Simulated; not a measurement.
# SiC (Moissanite): a point defect seen from the nuclei (Sr on a C site)

How do the nuclei near a point defect see it? The defect is Sr on a C site in SiC (Moissanite) (cell charge -1), first unrelaxed. The cell is a supercell built from an entry of the Crystallography Open Database (COD). Planned: a single point, then a relaxation, then a check of xc.

Method: DFT, PBE, plane-wave PAW, default files, scalar-relativistic, as far as a step names no other.

## Step 1: The starting structure

The structure is trigonal, space group P3m1 (No. 156). Conventional cell: a = 6.152 Å, b = 6.152 Å, c = 10.096 Å, α = 90.00°, β = 90.00°, γ = 120.00°. Si (site symmetry 3m) has 3 C at 1.87 Å and 1 Sr at 1.94 Å as nearest neighbours. Si (site symmetry 3m) is surrounded by 4 C at 1.87 to 1.94 Å. Around Si (site symmetry m) lie 4 C at 1.87 to 1.94 Å. Si (site symmetry m) is surrounded by 3 C at 1.87 to 1.94 Å and 1 Sr at 1.87 Å. Only part of the 16 independent sites is listed.

Structure file:

```cif
data_structure
_symmetry_space_group_name_H-M 'P3m1'
_symmetry_Int_Tables_number 156
_cell_length_a 6.1520
_cell_length_b 6.1520
_cell_length_c 10.0960
_cell_angle_alpha 90.000
_cell_angle_beta 90.000
_cell_angle_gamma 120.000
_cell_volume 330.91
loop_
_atom_site_label
_atom_site_type_symbol
_atom_site_symmetry_multiplicity
_atom_site_Wyckoff_symbol
_atom_site_fract_x
_atom_site_fract_y
_atom_site_fract_z
_atom_site_occupancy
Si1 Si 1 a 0.00000 0.00000 0.00000 1
Si2 Si 1 a 0.00000 0.00000 0.50000 1
Si3 Si 3 d 0.00000 0.50000 0.00000 1
Si4 Si 3 d 0.00000 0.50000 0.50000 1
Si5 Si 3 d 0.16667 0.83333 0.25000 1
Si6 Si 3 d 0.16667 0.83333 0.75000 1
Si7 Si 1 c 0.66667 0.33333 0.25000 1
Si8 Si 1 c 0.66667 0.33333 0.75000 1
Sr1 Sr 1 a 0.00000 0.00000 0.19250 1
C1 C 1 a 0.00000 0.00000 0.69250 1
C2 C 3 d 0.00000 0.50000 0.19250 1
C3 C 3 d 0.00000 0.50000 0.69250 1
C4 C 3 d 0.16667 0.83333 0.44250 1
C5 C 3 d 0.16667 0.83333 0.94250 1
C6 C 1 c 0.66667 0.33333 0.44250 1
C7 C 1 c 0.66667 0.33333 0.94250 1
```

Atom 17 of the input is the impurity.

## Step 2: First run, atoms as given

Contents of input.yaml:

```yaml
crystal:
  lattice:
    - [6.152, 0.0, 0.0]
    - [-3.076, 5.327788284, 0.0]
    - [0.0, 0.0, 10.096]
  atoms:
    - { symbol: Si, position: [0.1666666666, 0.3333333334, 0.0] }
    - { symbol: Si, position: [0.1666666666, 0.3333333334, 0.5] }
    - { symbol: Si, position: [0.1666666666, 0.8333333334, 0.0] }
    - { symbol: Si, position: [0.1666666666, 0.8333333334, 0.5] }
    - { symbol: Si, position: [0.6666666666, 0.3333333334, 0.0] }
    - { symbol: Si, position: [0.6666666666, 0.3333333334, 0.5] }
    - { symbol: Si, position: [0.6666666666, 0.8333333334, 0.0] }
    - { symbol: Si, position: [0.6666666666, 0.8333333334, 0.5] }
    - { symbol: Si, position: [0.3333333334, 0.1666666666, 0.25] }
    - { symbol: Si, position: [0.3333333334, 0.1666666666, 0.75] }
    - { symbol: Si, position: [0.3333333334, 0.6666666666, 0.25] }
    - { symbol: Si, position: [0.3333333334, 0.6666666666, 0.75] }
    - { symbol: Si, position: [0.8333333334, 0.1666666666, 0.25] }
    - { symbol: Si, position: [0.8333333334, 0.1666666666, 0.75] }
    - { symbol: Si, position: [0.8333333334, 0.6666666666, 0.25] }
    - { symbol: Si, position: [0.8333333334, 0.6666666666, 0.75] }
    - { symbol: Sr, position: [0.1666666666, 0.3333333334, 0.1925], spin: 1.0 }
    - { symbol: C, position: [0.1666666666, 0.3333333334, 0.6925] }
    - { symbol: C, position: [0.1666666666, 0.8333333334, 0.1925] }
    - { symbol: C, position: [0.1666666666, 0.8333333334, 0.6925] }
    - { symbol: C, position: [0.6666666666, 0.3333333334, 0.1925] }
    - { symbol: C, position: [0.6666666666, 0.3333333334, 0.6925] }
    - { symbol: C, position: [0.6666666666, 0.8333333334, 0.1925] }
    - { symbol: C, position: [0.6666666666, 0.8333333334, 0.6925] }
    - { symbol: C, position: [0.3333333334, 0.1666666666, 0.4425] }
    - { symbol: C, position: [0.3333333334, 0.1666666666, 0.9425] }
    - { symbol: C, position: [0.3333333334, 0.6666666666, 0.4425] }
    - { symbol: C, position: [0.3333333334, 0.6666666666, 0.9425] }
    - { symbol: C, position: [0.8333333334, 0.1666666666, 0.4425] }
    - { symbol: C, position: [0.8333333334, 0.1666666666, 0.9425] }
    - { symbol: C, position: [0.8333333334, 0.6666666666, 0.4425] }
    - { symbol: C, position: [0.8333333334, 0.6666666666, 0.9425] }
magnetization:
  spin_polarized: true
total_charge: -1
kpoints:
  mp_grid: { grid: [4, 4, 2] }
scf:
  occupations: { method: fermi_dirac, width: 0.01 }
hamiltonian:
  xc: pbe
  pseudopotentials: { kind: paw }
output:
  forces: true
  stress: true
  populations: true
  efg: { quadrupole_moments_barn: { Sr: 0.305 }, contact_densities: true }
  write_density: true
  write_potential: true
  elf: true
  volumetric_format: npy
```

Started as:

```
$ dft run input.yaml --threads 1 --pin off --max-ram 3072MiB --backend cpu --events-out ev --progress --plain --runs-dir out
```

The log of the run:

```text
Warning: RAYON_NUM_THREADS=1 ignored (pool sized by the plan → 1); use --threads N
Sr: output.efg is read without spin–orbit coupling, which moves field gradients at and beside such atoms by some per cent and up to a factor of two; PAW files take it under magnetization.noncollinear and magnetization.spin_orbit
Engine: dft, x86_64-unknown-linux-gnu
Pseudopotentials: kind: paw
Pseudopotential: Si, paw, valence charge 4, recommended cutoff 420 eV (normal), Si.paw
Pseudopotential: Sr, paw, valence charge 10, recommended cutoff 420 eV (normal), Sr.paw
Pseudopotential: C, paw, valence charge 4, recommended cutoff 420 eV (normal), C.paw
Functional definition: PBE
  parameter kappa = 0.804
  parameter beta = 0.06672455060314922
  exchange = pbe_x(kappa = kappa, mu = beta*pi^2/3)
  correlation = pbe_c(beta = beta)
Crystal: 32 atoms, lattice volume = 330.912 Å³
Basis set: ecut = 420 eV, 6459 PW (Γ), exchange–correlation on 90×90×144 points (8 copies of the dense FFT grid, shifted against one another)
Bands: 100, of which v1, the nominal top of the filled ones, is band 68 counted from 1 (67 counted from 0)
Symmetry: 6 space group operations
Space group: P3m1 (ITA 156), of the structure as read, at distance tolerance 6.9e-5 Å
Magnetic group: BNS 156.49 (UNI 1279), of the structure as read, at distance tolerance 6.9e-5 Å
k-points: 8 of 32 (time reversal used)
Non-local potential: Si, projectors of the file, l = 0: 2, l = 1: 2, l = 2: 2
Non-local potential: Sr, projectors of the file, l = 0: 3, l = 1: 2, l = 2: 2
Non-local potential: C, projectors of the file, l = 0: 2, l = 1: 2, l = 2: 1
PAW form: soft (Blöchl's): semilocal exchange-correlation on the pseudo side does not see the compensation charge
PAW one-centre angular grid: Si, 110 points (default); XC on 64 Gauss nodes
PAW one-centre angular grid: Sr, 110 points (default); XC on 64 Gauss nodes
PAW one-centre angular grid: C, 110 points (default); XC on 64 Gauss nodes
Initial density: superposition of atomic densities (chi_scale 0.1, normalization cell, long waves kept (reshape's long-wave potential 0.73 eV rms))
Starting moments: Σ|m| = 1 μB on 1 of 32 sites
Initial wavefunctions: pseudopotential atomic-orbital guess
Functional: x = pbe(κ = 0.804, μ = 0.2195149727645171), c = pbe(β = 0.06672455060314922)
SCF iter   1: F=—  HF=-17484.915853 eV  |F-HF|=—  |Δ(HF+E_count)|=         —  Δρ=7.62e-2 (↑6.95e-2 ↓7.62e-2)  dr2=2.48e2  dr2_m=2.11e-1  M=0.214 μB ∫|m|=0.273 μB  β_m=0.30  ethr=3.10e-3  ⟨swp⟩=8.3  Hψ=9210  notcnv=0  defer=150
preconditioner: auto → Kerker (q_TF=auto, 2.350 Å⁻¹)  [metal: Δε(μ)=0.014 eV  Ē_g=11.763 eV  σ=0.010 eV  W_gap=0.31  n_scr=66 (ndim 8)  ℏωp=23.0 eV  f_vac=0.000  D(μ)=14.27/eV (n_scr^D=134)]
spin=Collinear: Kerker preconditioning applied to the charge; magnetization (m = ρ↑ − ρ↓) channel mixes plain (no charge-response kernel on spin).
SCF iter   2: F=—  HF=-17462.837677 eV  |F-HF|=—  |Δ(HF+E_count)|=    2.21e1  Δρ=4.81e-2 (↑4.74e-2 ↓4.81e-2)  dr2=8.98e1  dr2_m=7.36e-2  M=0.694 μB ∫|m|=0.713 μB  β_m=0.30  ethr=3.10e-3  ⟨swp⟩=3.0  Hψ=3127  notcnv=0  defer=410
SCF iter   3: F=—  HF=-17447.557785 eV  |F-HF|=—  |Δ(HF+E_count)|=    1.53e1  Δρ=1.80e-2 (↑1.80e-2 ↓1.73e-2)  dr2=1.86e1  dr2_m=5.10e-2  M=0.516 μB ∫|m|=0.535 μB  β_m=0.30  ethr=3.10e-3  ⟨swp⟩=3.8  Hψ=3225  notcnv=0  defer=415
[... 9 lines left out ...]
spin-set hold released at iteration 11 (site moments contracting): the magnetisation degrees of freedom join the quasi-Newton model from the next iteration; the mixer history was flushed
[... 3 lines left out ...]
SCF iter  15: F=—  HF=-17444.525350 eV  |F-HF|=—  |Δ(HF+E_count)|=   1.08e-6  Δρ=4.53e-6 (↑4.53e-6 ↓4.52e-6)  dr2=8.95e-7  dr2_m=9.98e-9  M=3.500 μB ∫|m|=3.516 μB  β_m=0.95  ethr=1.26e-8  ⟨swp⟩=2.2  Hψ=2004  notcnv=0  defer=399
SCF iter  16: F=—  HF=-17444.525350 eV  |F-HF|=—  |Δ(HF+E_count)|=   6.79e-8  Δρ=2.11e-6 (↑1.72e-6 ↓2.11e-6)  dr2=2.44e-7  dr2_m=1.34e-9  M=3.500 μB ∫|m|=3.516 μB  β_m=0.97  ethr=6.63e-10  ⟨swp⟩=2.3  Hψ=2148  notcnv=0  defer=399
[... 52 lines left out ...]
  atom  12  Si V_zz =    +1.540405   η = 0.0360   by run symmetry: allowed
            electrostatic potential = -1362.783369 V   contact ρ = 12807.310783 e/Å³   contact ρ_s (e/Å³): all electrons +0.344136, valence +0.344679
  atom  13  Si V_zz =    +3.210125   η = 0.9231   by run symmetry: allowed
            electrostatic potential = -1364.025379 V   contact ρ = 12812.955076 e/Å³   contact ρ_s (e/Å³): all electrons +1.628717, valence +1.637021
  atom  14  Si V_zz =    +1.540405   η = 0.0360   by run symmetry: allowed
            electrostatic potential = -1362.783369 V   contact ρ = 12807.310783 e/Å³   contact ρ_s (e/Å³): all electrons +0.344137, valence +0.344679
  atom  15  Si V_zz =    +1.590611   η = 0.0000   by run symmetry: allowed
            electrostatic potential = -1363.116473 V   contact ρ = 12807.844568 e/Å³   contact ρ_s (e/Å³): all electrons +0.238028, valence +0.236674
  atom  16  Si V_zz =    +1.524517   η = 0.0000   by run symmetry: allowed
            electrostatic potential = -1362.801465 V   contact ρ = 12807.222307 e/Å³   contact ρ_s (e/Å³): all electrons +0.004480, valence +0.005236
  atom  17  Sr V_zz =    +1.246800   η = 0.0000   by run symmetry: allowed   C_q = +9.1950 MHz
            electrostatic potential = -5513.725211 V   contact ρ = 401075.827402 e/Å³   contact ρ_s (e/Å³): all electrons +16.025383, valence +15.897102
  atom  18  C  V_zz =    +0.063606   η = 0.0000   by run symmetry: allowed
            electrostatic potential = -419.374608 V   contact ρ = 866.977938 e/Å³   contact ρ_s (e/Å³): all electrons +0.032070, valence +0.032187
  atom  19  C  V_zz =    +1.188193   η = 0.4102   by run symmetry: allowed
            electrostatic potential = -419.593915 V   contact ρ = 867.934442 e/Å³   contact ρ_s (e/Å³): all electrons +0.336644, valence +0.363772
  atom  20  C  V_zz =    +0.185328   η = 0.2458   by run symmetry: allowed
            electrostatic potential = -419.353919 V   contact ρ = 867.011837 e/Å³   contact ρ_s (e/Å³): all electrons +0.134179, valence +0.142458
  atom  21  C  V_zz =    +1.188193   η = 0.4102   by run symmetry: allowed
            electrostatic potential = -419.593915 V   contact ρ = 867.934442 e/Å³   contact ρ_s (e/Å³): all electrons +0.336644, valence +0.363772
  atom  22  C  V_zz =    +0.185328   η = 0.2458   by run symmetry: allowed
            electrostatic potential = -419.353919 V   contact ρ = 867.011837 e/Å³   contact ρ_s (e/Å³): all electrons +0.134179, valence +0.142458
  atom  23  C  V_zz =    +1.188193   η = 0.4102   by run symmetry: allowed
            electrostatic potential = -419.593915 V   contact ρ = 867.934442 e/Å³   contact ρ_s (e/Å³): all electrons +0.336644, valence +0.363772
  atom  24  C  V_zz =    +0.185328   η = 0.2458   by run symmetry: allowed
            electrostatic potential = -419.353919 V   contact ρ = 867.011837 e/Å³   contact ρ_s (e/Å³): all electrons +0.134179, valence +0.142458
  atom  25  C  V_zz =    +0.530398   η = 0.0892   by run symmetry: allowed
            electrostatic potential = -419.431601 V   contact ρ = 867.274666 e/Å³   contact ρ_s (e/Å³): all electrons +0.464356, valence +0.494747
  atom  26  C  V_zz =    +0.633329   η = 0.1326   by run symmetry: allowed
            electrostatic potential = -419.471646 V   contact ρ = 867.258374 e/Å³   contact ρ_s (e/Å³): all electrons +0.501898, valence +0.531547
  atom  27  C  V_zz =    +0.530398   η = 0.0892   by run symmetry: allowed
            electrostatic potential = -419.431601 V   contact ρ = 867.274666 e/Å³   contact ρ_s (e/Å³): all electrons +0.464356, valence +0.494747
  atom  28  C  V_zz =    +0.633329   η = 0.1326   by run symmetry: allowed
            electrostatic potential = -419.471646 V   contact ρ = 867.258374 e/Å³   contact ρ_s (e/Å³): all electrons +0.501898, valence +0.531547
  atom  29  C  V_zz =    +0.530398   η = 0.0892   by run symmetry: allowed
            electrostatic potential = -419.431601 V   contact ρ = 867.274666 e/Å³   contact ρ_s (e/Å³): all electrons +0.464356, valence +0.494747
  atom  30  C  V_zz =    +0.633329   η = 0.1326   by run symmetry: allowed
            electrostatic potential = -419.471646 V   contact ρ = 867.258374 e/Å³   contact ρ_s (e/Å³): all electrons +0.501898, valence +0.531547
  atom  31  C  V_zz =    +0.164411   η = 0.0000   by run symmetry: allowed
            electrostatic potential = -419.467919 V   contact ρ = 866.952751 e/Å³   contact ρ_s (e/Å³): all electrons +0.033095, valence +0.034518
  atom  32  C  V_zz =    +0.254351   η = 0.0000   by run symmetry: allowed
            electrostatic potential = -419.444025 V   contact ρ = 866.945573 e/Å³   contact ρ_s (e/Å³): all electrons +0.017913, valence +0.018126
--- Band table (eV; the first three rows and the last of 16) ---
[... 4 lines left out ...]
--- Löwdin populations: 32 sites ---
  site symbol       q [e]    m [muB]
[... 32 lines left out ...]
  spilling = 0.024901 (of n_electrons = 135.000000)
```

Run time: 51 s. Hardware: 1 thread of Intel Xeon 6975P-C (Granite Rapids), shared host; peak memory 0.94 GiB.

The run ends with no gap over 0.1 eV on the mesh, largest force 15.192 eV/Å, pressure 21.2 GPa, net moment 3.50 μB.

Site by site (atoms counted from 1): 11 of 16, those nearest the defect, the farthest of each element and the two largest gradients.

```
site       atoms  distance from the defect (Å)  V_zz (10²¹ V/m²)     η    C_Q (MHz)  m (μB)  B_c (T)
  Sr          17                          0.00              1.25  0.00  9.19 (⁸⁷Sr)    0.31    124.5
 Si9   9, 11, 13                          1.87              3.21  0.92            –    0.08     12.7
 Si1           1                          1.94              3.37  0.00            –    0.15     31.0
 C19  19, 21, 23                          3.08              1.19  0.41            –    0.04      2.6
 C25  25, 27, 29                          3.09              0.53  0.09            –    0.05      3.6
 C26  26, 28, 30                          3.09              0.63  0.13            –    0.05      3.9
 Si2           2                          3.10              1.81  0.00            –    0.00      2.0
Si15          15                          3.60              1.59  0.00            –    0.00      1.8
 Si3     3, 5, 7                          3.64              1.42  0.18            –    0.00      1.4
Si16          16                          5.71              1.52  0.00            –    0.00      0.0
 C20  20, 22, 24                          5.91              0.19  0.25            –    0.01      1.0
```

V_zz is the principal component of the electric field gradient with the largest magnitude, η = (V_xx − V_yy)/V_zz and C_Q = eQV_zz/h. Quadrupole moments are those of Pyykkö's year-2017 table. A dash under C_Q marks elements without a common quadrupolar isotope.

B_c = (2μ₀/3) μB (ρ↑ − ρ↓) at the nucleus, 7.77 T per e/Å³, positive along the run's up direction; orbital and dipolar fields are not in it. One atom of each site is listed; partners with reversed moments have reversed fields.

Direction of the V_zz axis (Cartesian unit vector):

```
site  atom      x      y     z
 Si1     1   0.00   0.00  1.00
 Si2     2   0.00   0.00  1.00
 Si3     3  -0.02  -0.01  1.00
 Si4     4  -0.04  -0.02  1.00
Si10    10  -0.08   0.04  1.00
Si15    15   0.00   0.00  1.00
Si16    16   0.00   0.00  1.00
  Sr    17   0.00   0.00  1.00
 C18    18   0.00   0.00  1.00
```

Density in a lattice plane of the grid's cell (edges 6.15 and 10.10 Å, at 0.333 of the third edge), which holds Si and Sr and C.

Ten even steps from '0' (0.08 e/Å³) to '9' (2.51 e/Å³):
```
11001111100111
00000110000011
00000000000000
00000000000000
12432101243210
14763101476310
03652000365200
01221000122100
01110000111000
11001111100111
11001111100111
00000110000011
00000000000000
11111100000000
25984111243211
39687211466311
16994101365200
02441000122100
01111000111000
11001111100111
```
Columns run along the first of these edges and rows up along the second, over one cell in 14 and 20 even steps from the bottom left corner. Atoms in the plane (fractional): Si at (0.17, 0.00), Si at (0.17, 0.50), Si at (0.67, 0.00), Si at (0.67, 0.50), Sr at (0.17, 0.19), C at (0.17, 0.69), C at (0.67, 0.19), C at (0.67, 0.69).

ELF in the same plane.

Values, 12 rows by 8 columns:
```
0.64 0.30 0.49 0.62 0.64 0.32 0.50 0.63
0.24 0.10 0.12 0.34 0.24 0.10 0.12 0.33
0.74 0.70 0.80 0.49 0.73 0.70 0.79 0.49
0.64 0.42 0.68 0.39 0.63 0.43 0.68 0.39
0.23 0.86 0.71 0.12 0.24 0.85 0.71 0.11
0.75 0.22 0.37 0.69 0.73 0.23 0.35 0.69
0.60 0.32 0.47 0.58 0.63 0.32 0.50 0.61
0.32 0.16 0.18 0.40 0.20 0.09 0.10 0.31
0.51 0.75 0.71 0.54 0.67 0.71 0.77 0.58
0.48 0.44 0.71 0.36 0.56 0.43 0.65 0.45
0.29 0.65 0.55 0.20 0.22 0.87 0.71 0.13
0.68 0.24 0.33 0.62 0.72 0.24 0.35 0.65
```
Columns run along the first of these edges and rows up along the second, over one cell in 8 and 12 even steps from the bottom left corner. Atoms in the plane (fractional): Si at (0.17, 0.00), Si at (0.17, 0.50), Si at (0.67, 0.00), Si at (0.67, 0.50), Sr at (0.17, 0.19), C at (0.17, 0.69), C at (0.67, 0.19), C at (0.67, 0.69).

Both are smooth fields of the valence electrons: close to the nuclei they are not physical.

Spin density (up less down) in a lattice plane of the grid's cell (edges 6.15 and 10.10 Å, at 0.333 of the third edge), which holds Si and Sr and C.

Ten even steps from ' ' (0.00 e/Å³) to '@' (0.22 e/Å³):
```
                            
                            
                            
                            
                            
                            
                            
                            
                            
                            
                            
                            
  ..::....                  
==++++++++--..            ::
**########++::            --
====..::++--..  ....::    ::
==##..==##--..            ..
==%%@@@@**--..            ..
::##%%%%++..                
                            
```
Columns run along the first of these edges and rows up along the second, over one cell in 14 and 20 even steps from the bottom left corner. Atoms in the plane (fractional): Si at (0.17, 0.00), Si at (0.17, 0.50), Si at (0.67, 0.00), Si at (0.67, 0.50), Sr at (0.17, 0.19), C at (0.17, 0.69), C at (0.67, 0.19), C at (0.67, 0.69).

The highest ELF values outside the cores: 0.94 on the C–Si line, 0.8 Å from C; 0.93 on the Si–C line, 0.9 Å from Si.

(Part 1 of 3 ends here.)
